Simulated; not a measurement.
# TiZn: energy against the total moment, part 2 of 4

Aim: map the energy of TiZn against its total spin moment, held by a constraint, beside free and non-magnetic runs and runs in a field. Methods of the runs shown: PAW.

DFT PBE; a Materials Project cell.

## (3) No spin polarisation, PAW

The input, input.yaml:

```yaml
crystal:
  lattice:
    - [3.12374757, 0.0, 0.0]
    - [0.0, 3.12374757, 0.0]
    - [0.0, 0.0, 3.12374757]
  atoms:
    - { symbol: Ti, position: [0.5, 0.5, 0.5] }
    - { symbol: Zn, position: [0.0, 0.0, 0.0] }
kpoints:
  mp_grid: { grid: [12, 12, 12] }
scf:
  occupations: { method: fermi_dirac, width: 0.05 }
  lower_state_search: "off"
hamiltonian:
  xc: pbe
  pseudopotentials: { kind: paw }
output:
  forces: true
  stress: true
  eigenvalues: true
  populations: true
  dos: { projected: true, de: 0.1, e_range: [-8, 5] }
  write_density: true
  write_potential: true
  elf: true
  volumetric_format: npy
```

Run with:

```bash
$ dft run input.yaml --threads 1 --pin off --max-ram 3072MiB --backend cpu --events-out ev --progress --plain --runs-dir out
```

The log of the run:

```text
Engine: dft
Pseudopotentials: kind: paw
Pseudopotential: Ti, paw, valence charge 12, recommended cutoff 420 eV (normal)
Pseudopotential: Zn, paw, valence charge 12, recommended cutoff 420 eV (normal)
Functional definition: PBE
  parameter kappa = 0.804
  parameter beta = 0.06672455060314922
  exchange = pbe_x(kappa = kappa, mu = beta*pi^2/3)
  correlation = pbe_c(beta = beta)
Crystal: 2 atoms, lattice volume = 30.481 Å³
Basis set: ecut = 420 eV, 619 PW (Γ), exchange–correlation on 48×48×48 points (8 copies of the dense FFT grid, shifted against one another)
Bands: 16, of which v1, the nominal top of the filled ones, is band 12 counted from 1 (11 counted from 0)
Symmetry: 48 space group operations
Space group: Pm-3m (ITA 221), of the structure as read, at distance tolerance 3.1e-5 Å
k-points: 84 of 1728
Non-local potential: Ti, projectors of the file, l = 0: 3, l = 1: 2, l = 2: 3, l = 3: 1
Non-local potential: Zn, projectors of the file, l = 0: 2, l = 1: 2, l = 2: 3, l = 3: 1
PAW form: soft (Blöchl's): semilocal exchange-correlation on the pseudo side does not see the compensation charge
PAW one-centre angular grid: Ti, 590 points (default); XC on 64 Gauss nodes
PAW one-centre angular grid: Zn, 590 points (default); XC on 64 Gauss nodes
Initial density: superposition of atomic densities (neutral atoms: chi_scale 0, normalization atom), corrected by the library's trained network
Initial wavefunctions: pseudopotential atomic-orbital guess
Functional: x = pbe(κ = 0.804, μ = 0.2195149727645171), c = pbe(β = 0.06672455060314922)
SCF iter   1: F=—  HF=-5819.085994 eV  |F-HF|=—  |Δ(HF+E_count)|=         —  Δρ=4.27e-3  dr2=2.40e-3  ethr=1.77e-3  ⟨swp⟩=5.5  Hψ=6479  notcnv=0
preconditioner: auto → none  [insulator: Δε(μ)=0.141 eV  Ē_g=7.358 eV  σ=0.050 eV  W_gap=0.60  n_scr=6 (ndim 8)  ℏωp=26.9 eV  f_vac=0.000  D(μ)=0.46/eV (n_scr^D=0)  ε∞_Penn≈14.4]
SCF iter   2: F=—  HF=-5819.085364 eV  |F-HF|=—  |Δ(HF+E_count)|=   6.30e-4  Δρ=1.73e-3  dr2=2.55e-4  ethr=1.00e-5  ⟨swp⟩=2.0  Hψ=2504  notcnv=0
SCF iter   3: F=—  HF=-5819.085363 eV  |F-HF|=—  |Δ(HF+E_count)|=   2.89e-7  Δρ=1.00e-3  dr2=1.08e-4  ethr=1.06e-6  ⟨swp⟩=2.0  Hψ=1911  notcnv=0
SCF iter   4: F=—  HF=-5819.085370 eV  |F-HF|=—  |Δ(HF+E_count)|=   7.17e-6  Δρ=7.01e-5  dr2=6.30e-7  ethr=4.49e-7  ⟨swp⟩=2.0  Hψ=1777  notcnv=0
SCF iter   5: F=—  HF=-5819.085376 eV  |F-HF|=—  |Δ(HF+E_count)|=   5.14e-6  Δρ=1.99e-5  dr2=6.26e-8  ethr=2.63e-9  ⟨swp⟩=2.0  Hψ=2033  notcnv=0
SCF iter   6: F=-5819.085375 eV  HF=-5819.085375 eV  |F-HF|=2.31e-9  |Δ(HF+E_count)|=   2.08e-8  Δρ=2.80e-6  dr2=2.12e-9  ethr=2.61e-10  ⟨swp⟩=5.2  Hψ=7622  notcnv=0
SCF 1 converged in 6 iterations: F = -5819.085375 eV  dr2 = 2.12e-9
SCF converged after 6 iterations
Free energy (F): -5819.085375 eV
Harris-Foulkes:  -5819.085375 eV  (|F-HF|=2.31e-9)
Internal energy: -5819.080687 eV  (E = F + TS)
E sigma→0 (E₀):  -5819.083031 eV
Entropy (-TS):   -0.004689 eV (-2.344 meV/atom)
Fermi energy:    13.074685 eV
--- Per-component energies (eV) ---
  E_band       = -84.803314
  E_kinetic    = 404.215392
  E_local      = -2263.336673  (includes V_loc(G=0)·N_el)
  E_nonlocal   = 615.341088
  E_hartree    = 945.881648
  E_xc         = -236.685754
  E_vxc        = -176.517111  (∫ρ·V_xc dr)
  E_paw        = -2868.766833  (= ΣΔE_a)
  E_vpaw       = -556.267470  (= ΣTr[D̂ρ^β])
  E_aug_tail   = -0.000203  (compensation charges beyond the density's cutoff)
  E_ewald      = -2415.729352
  E_smearing   = -0.004689  (= −TS)
  E_closure    = -0.000000  (closes the sum)
  Σ components = -5819.085375   (vs F -5819.085375, Δ=0.00e0)
--- Forces (eV/Å), atoms counted from 1 ---
  atom   1  Ti     0.00000000    -0.00000000    -0.00000000
  atom   2  Zn    -0.00000000    -0.00000000     0.00000000
  max |Σ_I F_I| component: 5.08e-29 eV/Å
--- Stress (GPa, compression-positive) ---
        2.462650       0.000000      -0.000000
        0.000000       2.462650       0.000000
        0.000000       0.000000       2.462650
  P = ⅓ Tr σ = 2.4627 GPa (24.627 kbar)
--- Band table (eV; the first three rows and the last of 84) ---
  k-point 0: bands = ["-43.8573", "-20.0291", "-20.0291", "-20.0291", "4.5415", "5.6909", "5.6909", "6.1789", "6.1789", "6.1789", "12.5139", "12.5139", "15.2720", "15.2720", "15.2720", "19.4531"]
  k-point 1: bands = ["-43.8561", "-20.0424", "-20.0280", "-20.0280", "4.6604", "5.7017", "5.7159", "6.1722", "6.1722", "6.1823", "12.5020", "12.5216", "15.1072", "15.1072", "15.2705", "18.8385"]
  k-point 2: bands = ["-43.8528", "-20.0785", "-20.0250", "-20.0250", "5.0042", "5.7314", "5.7937", "6.1539", "6.1539", "6.1915", "12.3913", "12.5434", "14.7258", "14.7258", "15.2665", "17.6661"]
  k-point 83: bands = ["-43.8050", "-20.1744", "-20.1744", "-20.1744", "5.8575", "5.8575", "5.8575", "6.4406", "6.4406", "10.7717", "10.7717", "10.7717", "15.1445", "16.0105", "16.0105", "18.7464"]
--- Löwdin populations: 2 sites ---
  site symbol       q [e]
     0     Ti     12.2599
     1     Zn     11.0864
  spilling = 0.027239 (of n_electrons = 24.000000)
```

It took 5.7 s on 1 thread of Arm Neoverse N1, shared host; peak memory 0.38 GiB.

Read from it: pressure 2.46 GPa; no gap.

States per cell, counted by energy window (eV from the Fermi level, on a grid of 0.10 eV):

| from | to | total | Zn 3d | Ti 3d | Zn 4s | Ti 4s |
| --- | --- | --- | --- | --- | --- | --- |
| -9 | -8 | 0.00 | 0.00 | 0.00 | 0.00 | 0.00 |
| -8 | -7 | 5.73 | 5.28 | 0.10 | 0.15 | 0.17 |
| -7 | -6 | 4.68 | 4.43 | 0.05 | 0.10 | 0.09 |
| -6 | -5 | 0.42 | 0.05 | 0.04 | 0.19 | 0.13 |
| -5 | -4 | 0.70 | 0.05 | 0.15 | 0.38 | 0.09 |
| -4 | -3 | 0.51 | 0.02 | 0.22 | 0.17 | 0.07 |
| -3 | -2 | 0.50 | 0.01 | 0.23 | 0.05 | 0.16 |
| -2 | -1 | 1.44 | 0.03 | 0.90 | 0.05 | 0.22 |
| -1 | 0 | 1.98 | 0.03 | 1.59 | 0.03 | 0.02 |
| 0 | 1 | 1.79 | 0.02 | 1.62 | 0.02 | 0.04 |
| 1 | 2 | 3.21 | 0.04 | 2.89 | 0.03 | 0.10 |
| 2 | 3 | 0.92 | 0.01 | 0.73 | 0.04 | 0.04 |

Density in a lattice plane of the grid's cell (edges 3.12 and 3.12 Å, at 0.000 of the third edge), which holds Zn.

Values in e/Å³, 12 rows by 12 columns:
```
23.06 12.15  2.85  0.65  0.32  0.22  0.18  0.22  0.32  0.65  2.85 12.15
 4.62  2.85  1.10  0.44  0.26  0.20  0.18  0.20  0.26  0.44  1.10  2.85
 0.76  0.65  0.44  0.29  0.22  0.19  0.17  0.19  0.22  0.29  0.44  0.65
 0.35  0.32  0.26  0.22  0.19  0.18  0.17  0.18  0.19  0.22  0.26  0.32
 0.23  0.22  0.20  0.19  0.18  0.17  0.17  0.17  0.18  0.19  0.20  0.22
 0.17  0.18  0.18  0.17  0.17  0.17  0.18  0.17  0.17  0.17  0.18  0.18
 0.23  0.22  0.20  0.19  0.18  0.17  0.17  0.17  0.18  0.19  0.20  0.22
 0.35  0.32  0.26  0.22  0.19  0.18  0.17  0.18  0.19  0.22  0.26  0.32
 0.76  0.65  0.44  0.29  0.22  0.19  0.17  0.19  0.22  0.29  0.44  0.65
 4.62  2.85  1.10  0.44  0.26  0.20  0.18  0.20  0.26  0.44  1.10  2.85
23.06 12.15  2.85  0.65  0.32  0.22  0.18  0.22  0.32  0.65  2.85 12.15
45.47 23.06  4.62  0.76  0.35  0.23  0.17  0.23  0.35  0.76  4.62 23.06
```
Columns run along the first of these edges and rows up along the second, over one cell in 12 and 12 even steps from the bottom left corner. Atoms in the plane (fractional): Zn at (0.00, 0.00).

ELF in the same plane.

Ten even steps from '0' (0.00) to '9' (0.48):
```
000012445689998654421000
000023445689998654432000
001134456789998765443110
222344556899999865544322
344445567899999876554444
444556778888888887765544
555667888888888888876655
777788888877777888888777
999999988777777788999999
999999988777777788999999
999999988777777788999999
777788888877777888888777
555667888888888888876655
444556778888888887765544
344445567899999876554444
222344556899999865544322
001134456789998765443110
000023445689998654432000
000012445689998654421000
000012345579997554321000
```
Columns run along the first of these edges and rows up along the second, over one cell in 24 and 20 even steps from the bottom left corner. Atoms in the plane (fractional): Zn at (0.00, 0.00).

Both are smooth fields of the valence electrons: close to the nuclei they are not physical.

Maxima of ELF outside the ion cores: 0.48 on the Zn–Zn line, 1.6 Å from Zn.

## (4) Total moment held at 0 μB, PAW

input.yaml: that of step 3 with these lines changed.

```diff
@@ -8,2 +8,6 @@
     - { symbol: Zn, position: [0.0, 0.0, 0.0] }
+magnetization:
+  spin_polarized: true
+  initial_magnetization: 0.0
+  spin_locking: { lock_magnetization: hard }
 kpoints:
@@ -20,4 +24,2 @@
   eigenvalues: true
-  populations: true
-  dos: { projected: true, de: 0.1, e_range: [-8, 5] }
   write_density: true
```

Run with:

```bash
$ dft run input.yaml --threads 1 --pin off --max-ram 3072MiB --backend cpu --events-out ev --progress --plain --runs-dir out
```

The log of the run, cut to the lines that bear on the results:

```text
Warning: output.stress: scf.convergence.dr2_threshold = 1e-7 eV (the SCF's general default) is looser than the 2e-10 eV advised for a printed stress (1e-10 eV for each atom of the cell: 2). What an SCF threshold leaves in a stress goes as its square root, and in the free energy as the [...]
[... 4 set-up lines as earlier in the session ...]
[...]
Crystal: 2 atoms, lattice volume = 30.481 Å³
[...]
--- Forces (eV/Å), atoms counted from 1 ---
  atom   1  Ti     0.00000000    -0.00000000    -0.00000000
  atom   2  Zn    -0.00000000    -0.00000000    -0.00000000
[...]
--- Stress (GPa, compression-positive) ---
        2.462166       0.000000       0.000000
        0.000000       2.462166       0.000000
        0.000000       0.000000       2.462166
  P = ⅓ Tr σ = 2.4622 GPa (24.622 kbar)
--- Band table (eV; the first three rows and the last of 168) ---
  k-point 0 ↑: bands = ["-43.8573", "-20.0290", "-20.0290", "-20.0290", "4.5416", "5.6913", "5.6913", "6.1793", "6.1793", "6.1793", "12.5139", "12.5139", "15.2720", "15.2720", "15.2720", "19.4531"]
[...]
```

Wall time 7.2 s (1 thread of Arm Neoverse N1, shared host); peak memory 0.39 GiB.

Result: total moment 0.00 μB; site moments Ti1 0.00, Zn2 0.00 μB; pressure 2.46 GPa; no gap.

Density in a lattice plane of the grid's cell (edges 3.12 and 3.12 Å, at 0.000 of the third edge), which holds Zn.

Values in e/Å³, 12 rows by 12 columns:
```
23.06 12.15  2.85  0.65  0.32  0.22  0.18  0.22  0.32  0.65  2.85 12.15
 4.62  2.85  1.10  0.44  0.26  0.20  0.18  0.20  0.26  0.44  1.10  2.85
 0.76  0.65  0.44  0.29  0.22  0.19  0.17  0.19  0.22  0.29  0.44  0.65
 0.35  0.32  0.26  0.22  0.19  0.18  0.17  0.18  0.19  0.22  0.26  0.32
 0.23  0.22  0.20  0.19  0.18  0.17  0.17  0.17  0.18  0.19  0.20  0.22
 0.17  0.18  0.18  0.17  0.17  0.17  0.18  0.17  0.17  0.17  0.18  0.18
 0.23  0.22  0.20  0.19  0.18  0.17  0.17  0.17  0.18  0.19  0.20  0.22
 0.35  0.32  0.26  0.22  0.19  0.18  0.17  0.18  0.19  0.22  0.26  0.32
 0.76  0.65  0.44  0.29  0.22  0.19  0.17  0.19  0.22  0.29  0.44  0.65
 4.62  2.85  1.10  0.44  0.26  0.20  0.18  0.20  0.26  0.44  1.10  2.85
23.06 12.15  2.85  0.65  0.32  0.22  0.18  0.22  0.32  0.65  2.85 12.15
45.47 23.06  4.62  0.76  0.35  0.23  0.17  0.23  0.35  0.76  4.62 23.06
```
Columns run along the first of these edges and rows up along the second, over one cell in 12 and 12 even steps from the bottom left corner. Atoms in the plane (fractional): Zn at (0.00, 0.00).

ELF in the same plane.

Values, 12 rows by 12 columns:
```
0.00 0.01 0.08 0.21 0.26 0.40 0.48 0.40 0.26 0.21 0.08 0.01
0.05 0.08 0.17 0.24 0.31 0.43 0.48 0.43 0.31 0.24 0.17 0.08
0.19 0.21 0.24 0.28 0.38 0.44 0.45 0.44 0.38 0.28 0.24 0.21
0.24 0.26 0.31 0.38 0.41 0.41 0.40 0.41 0.41 0.38 0.31 0.26
0.38 0.40 0.43 0.44 0.41 0.37 0.36 0.37 0.41 0.44 0.43 0.40
0.48 0.48 0.48 0.45 0.40 0.36 0.34 0.36 0.40 0.45 0.48 0.48
0.38 0.40 0.43 0.44 0.41 0.37 0.36 0.37 0.41 0.44 0.43 0.40
0.24 0.26 0.31 0.38 0.41 0.41 0.40 0.41 0.41 0.38 0.31 0.26
0.19 0.21 0.24 0.28 0.38 0.44 0.45 0.44 0.38 0.28 0.24 0.21
0.05 0.08 0.17 0.24 0.31 0.43 0.48 0.43 0.31 0.24 0.17 0.08
0.00 0.01 0.08 0.21 0.26 0.40 0.48 0.40 0.26 0.21 0.08 0.01
0.00 0.00 0.05 0.19 0.24 0.38 0.48 0.38 0.24 0.19 0.05 0.00
```
Columns run along the first of these edges and rows up along the second, over one cell in 12 and 12 even steps from the bottom left corner. Atoms in the plane (fractional): Zn at (0.00, 0.00).

Both are smooth fields of the valence electrons: close to the nuclei they are not physical.

The highest ELF values outside the cores: 0.48 on the Zn–Zn line, 1.6 Å from Zn.

## (5) Total moment held at 0.2 μB, PAW

input.yaml: that of step 4 with these lines changed.

```diff
@@ -6,3 +6,3 @@
   atoms:
-    - { symbol: Ti, position: [0.5, 0.5, 0.5] }
+    - { symbol: Ti, position: [0.5, 0.5, 0.5], spin: 0.2 }
     - { symbol: Zn, position: [0.0, 0.0, 0.0] }
@@ -10,3 +10,3 @@
   spin_polarized: true
-  initial_magnetization: 0.0
+  initial_magnetization: 0.2
   spin_locking: { lock_magnetization: hard }
```

Run with:

```bash
$ dft run input.yaml --threads 1 --pin off --max-ram 3072MiB --backend cpu --events-out ev --progress --plain --runs-dir out
```

The log of the run, cut to the lines that bear on the results:

```text
Warning: output.stress: scf.convergence.dr2_threshold = 1e-7 eV (the SCF's general default) is looser than the 2e-10 eV advised for a printed stress (1e-10 eV for each atom of the cell: 2). What an SCF threshold leaves in a stress goes as its square root, and in the free energy as the [...]
[... 4 set-up lines as earlier in the session ...]
[...]
Crystal: 2 atoms, lattice volume = 30.481 Å³
[...]
--- Forces (eV/Å), atoms counted from 1 ---
  atom   1  Ti     0.00000000     0.00000000     0.00000000
  atom   2  Zn    -0.00000000    -0.00000000     0.00000000
[...]
--- Stress (GPa, compression-positive) ---
        2.749936       0.000000       0.000000
        0.000000       2.749936       0.000000
       -0.000000       0.000000       2.749936
  P = ⅓ Tr σ = 2.7499 GPa (27.499 kbar)
--- Band table (eV; the first three rows and the last of 168) ---
  k-point 0 ↑: bands = ["-43.9206", "-20.0927", "-20.0927", "-20.0927", "4.5173", "5.6886", "5.6886", "6.1792", "6.1792", "6.1792", "12.4176", "12.4176", "15.2333", "15.2333", "15.2333", "19.4382", "19.4382"]
[...]
```

Run time: 18 s. Hardware: 1 thread of Arm Neoverse N1, shared host; peak memory 0.41 GiB.

In short: total moment 0.20 μB; site moments Ti1 0.15, Zn2 0.00 μB; pressure 2.75 GPa; no gap.

Density in a lattice plane of the grid's cell (edges 3.12 and 3.12 Å, at 0.000 of the third edge), which holds Zn.

Ten even steps from ' ' (0.17 e/Å³) to '@' (45.47 e/Å³):
```
##++--..                                  ..--++
----::                                      ::--
....                                          ..
                                                
                                                
                                                
                                                
                                                
                                                
                                                
                                                
                                                
                                                
                                                
                                                
                                                
....                                          ..
----::                                      ::--
##++--..                                  ..--++
@@##++::                                  ::++##
```
Columns run along the first of these edges and rows up along the second, over one cell in 24 and 20 even steps from the bottom left corner. Atoms in the plane (fractional): Zn at (0.00, 0.00).

ELF in the same plane.

Ten even steps from ' ' (0.00) to '@' (0.48):
```
        ..::====++**%%@@@@@@%%**++====::..      
        ::--====++**%%@@@@@@%%**++====--::      
    ....--====++**##%%@@@@@@%%##**++====--....  
::::::--====++++**%%@@@@@@@@@@%%**++++====--::::
--========++++**##%%@@@@@@@@@@%%##**++++========
======++++**####%%%%%%%%%%%%%%%%%%####**++++====
++++++****##%%%%%%%%%%%%%%%%%%%%%%%%%%##****++++
########%%%%%%%%%%%%##########%%%%%%%%%%%%######
@@@@@@@@@@@@@@%%%%##############%%%%@@@@@@@@@@@@
@@@@@@@@@@@@@@%%%%##############%%%%@@@@@@@@@@@@
@@@@@@@@@@@@@@%%%%##############%%%%@@@@@@@@@@@@
########%%%%%%%%%%%%##########%%%%%%%%%%%%######
++++++****##%%%%%%%%%%%%%%%%%%%%%%%%%%##****++++
======++++**####%%%%%%%%%%%%%%%%%%####**++++====
--========++++**##%%@@@@@@@@@@%%##**++++========
::::::--====++++**%%@@@@@@@@@@%%**++++====--::::
    ....--====++**##%%@@@@@@%%##**++====--....  
        ::--====++**%%@@@@@@%%**++====--::      
        ..::====++**%%@@@@@@%%**++====::..      
        ..::--==++**##@@@@@@##**++==--::..      
```
Columns run along the first of these edges and rows up along the second, over one cell in 24 and 20 even steps from the bottom left corner. Atoms in the plane (fractional): Zn at (0.00, 0.00).

Both are smooth fields of the valence electrons: close to the nuclei they are not physical.

Spin density (up less down) in a lattice plane of the grid's cell (edges 3.12 and 3.12 Å, at 0.000 of the third edge), which holds Zn.

Ten even steps from ' ' (0.00 e/Å³) to '@' (0.02 e/Å³):
```
##++--..                                  ..--++
----::..                                  ..::--
....                                          ..
                      ......                    
                ..................              
              ......::::::::::......            
            ....::::----------::::....          
            ..::::----======----::::..          
          ....::::--====++====--::::....        
          ....::----==++++++==----::....        
          ....::::--====++====--::::....        
            ..::::----======----::::..          
            ....::::----------::::....          
              ......::::::::::......            
                ..................              
                      ......                    
....                                          ..
----::..                                  ..::--
##++--..                                  ..--++
@@##++::..                              ..::++##
```
Columns run along the first of these edges and rows up along the second, over one cell in 24 and 20 even steps from the bottom left corner. Atoms in the plane (fractional): Zn at (0.00, 0.00).

The highest ELF values outside the cores: 0.48 on the Zn–Zn line, 1.6 Å from Zn.

## (6) Total moment held at 0.4 μB, PAW

The input, input.yaml:

```yaml
crystal:
  lattice:
    - [3.12374757, 0.0, 0.0]
    - [0.0, 3.12374757, 0.0]
    - [0.0, 0.0, 3.12374757]
  atoms:
    - { symbol: Ti, position: [0.5, 0.5, 0.5], spin: 0.4 }
    - { symbol: Zn, position: [0.0, 0.0, 0.0] }
magnetization:
  spin_polarized: true
  initial_magnetization: 0.4
  spin_locking: { lock_magnetization: hard }
kpoints:
  mp_grid: { grid: [12, 12, 12] }
scf:
  occupations: { method: fermi_dirac, width: 0.05 }
  lower_state_search: "off"
hamiltonian:
  xc: pbe
  pseudopotentials: { kind: paw }
output:
  forces: true
  stress: true
  eigenvalues: true
```

Run with:

```bash
$ dft run input.yaml --threads 1 --pin off --max-ram 3072MiB --backend cpu --events-out ev --progress --plain --runs-dir out
```

The log of the run, cut to the lines that bear on the results:

```text
Warning: output.stress: scf.convergence.dr2_threshold = 1e-7 eV (the SCF's general default) is looser than the 2e-10 eV advised for a printed stress (1e-10 eV for each atom of the cell: 2). What an SCF threshold leaves in a stress goes as its square root, and in the free energy as the [...]
[... 4 set-up lines as earlier in the session ...]
[...]
Crystal: 2 atoms, lattice volume = 30.481 Å³
[...]
--- Forces (eV/Å), atoms counted from 1 ---
  atom   1  Ti     0.00000000     0.00000000     0.00000000
  atom   2  Zn    -0.00000000    -0.00000000    -0.00000000
[...]
--- Stress (GPa, compression-positive) ---
        3.212756       0.000000       0.000000
        0.000000       3.212756       0.000000
        0.000000       0.000000       3.212756
  P = ⅓ Tr σ = 3.2128 GPa (32.128 kbar)
--- Band table (eV; the first three rows and the last of 168) ---
  k-point 0 ↑: bands = ["-43.9782", "-20.1513", "-20.1513", "-20.1513", "4.4944", "5.6869", "5.6869", "6.1809", "6.1809", "6.1809", "12.3268", "12.3268", "15.1972", "15.1972", "15.1972", "19.4241", "19.4241"]
[...]
```

Wall time 12 s (1 thread of Arm Neoverse N1, shared host); peak memory 0.4 GiB.

Result: total moment 0.40 μB; site moments Ti1 0.30, Zn2 0.01 μB; pressure 3.21 GPa; no gap.

## (7) Total moment held at 0.6 μB, PAW

input.yaml: that of step 6 with these lines changed.

```diff
@@ -6,3 +6,3 @@
   atoms:
-    - { symbol: Ti, position: [0.5, 0.5, 0.5], spin: 0.4 }
+    - { symbol: Ti, position: [0.5, 0.5, 0.5], spin: 0.6 }
     - { symbol: Zn, position: [0.0, 0.0, 0.0] }
@@ -10,3 +10,3 @@
   spin_polarized: true
-  initial_magnetization: 0.4
+  initial_magnetization: 0.6
   spin_locking: { lock_magnetization: hard }
```

Run with:

```bash
$ dft run input.yaml --threads 1 --pin off --max-ram 3072MiB --backend cpu --events-out ev --progress --plain --runs-dir out
```

The log of the run, cut to the lines that bear on the results:

```text
Warning: output.stress: scf.convergence.dr2_threshold = 1e-7 eV (the SCF's general default) is looser than the 2e-10 eV advised for a printed stress (1e-10 eV for each atom of the cell: 2). What an SCF threshold leaves in a stress goes as its square root, and in the free energy as the [...]
[... 4 set-up lines as earlier in the session ...]
[...]
Crystal: 2 atoms, lattice volume = 30.481 Å³
[...]
--- Forces (eV/Å), atoms counted from 1 ---
  atom   1  Ti     0.00000000     0.00000000    -0.00000000
  atom   2  Zn    -0.00000000    -0.00000000    -0.00000000
[...]
--- Stress (GPa, compression-positive) ---
        3.755596      -0.000000       0.000000
        0.000000       3.755596       0.000000
        0.000000      -0.000000       3.755596
  P = ⅓ Tr σ = 3.7556 GPa (37.556 kbar)
--- Band table (eV; the first three rows and the last of 168) ---
  k-point 0 ↑: bands = ["-44.0297", "-20.2042", "-20.2042", "-20.2042", "4.4724", "5.6826", "5.6826", "6.1805", "6.1805", "6.1805", "12.2395", "12.2395", "15.1657", "15.1657", "15.1657", "19.4109", "19.4109"]
[...]
```

Run time: 12 s. Hardware: 1 thread of Arm Neoverse N1, shared host; peak memory 0.4 GiB.

Read from it: total moment 0.60 μB; site moments Ti1 0.45, Zn2 0.01 μB; pressure 3.76 GPa; no gap.

(Part 2 of 4 ends here.)
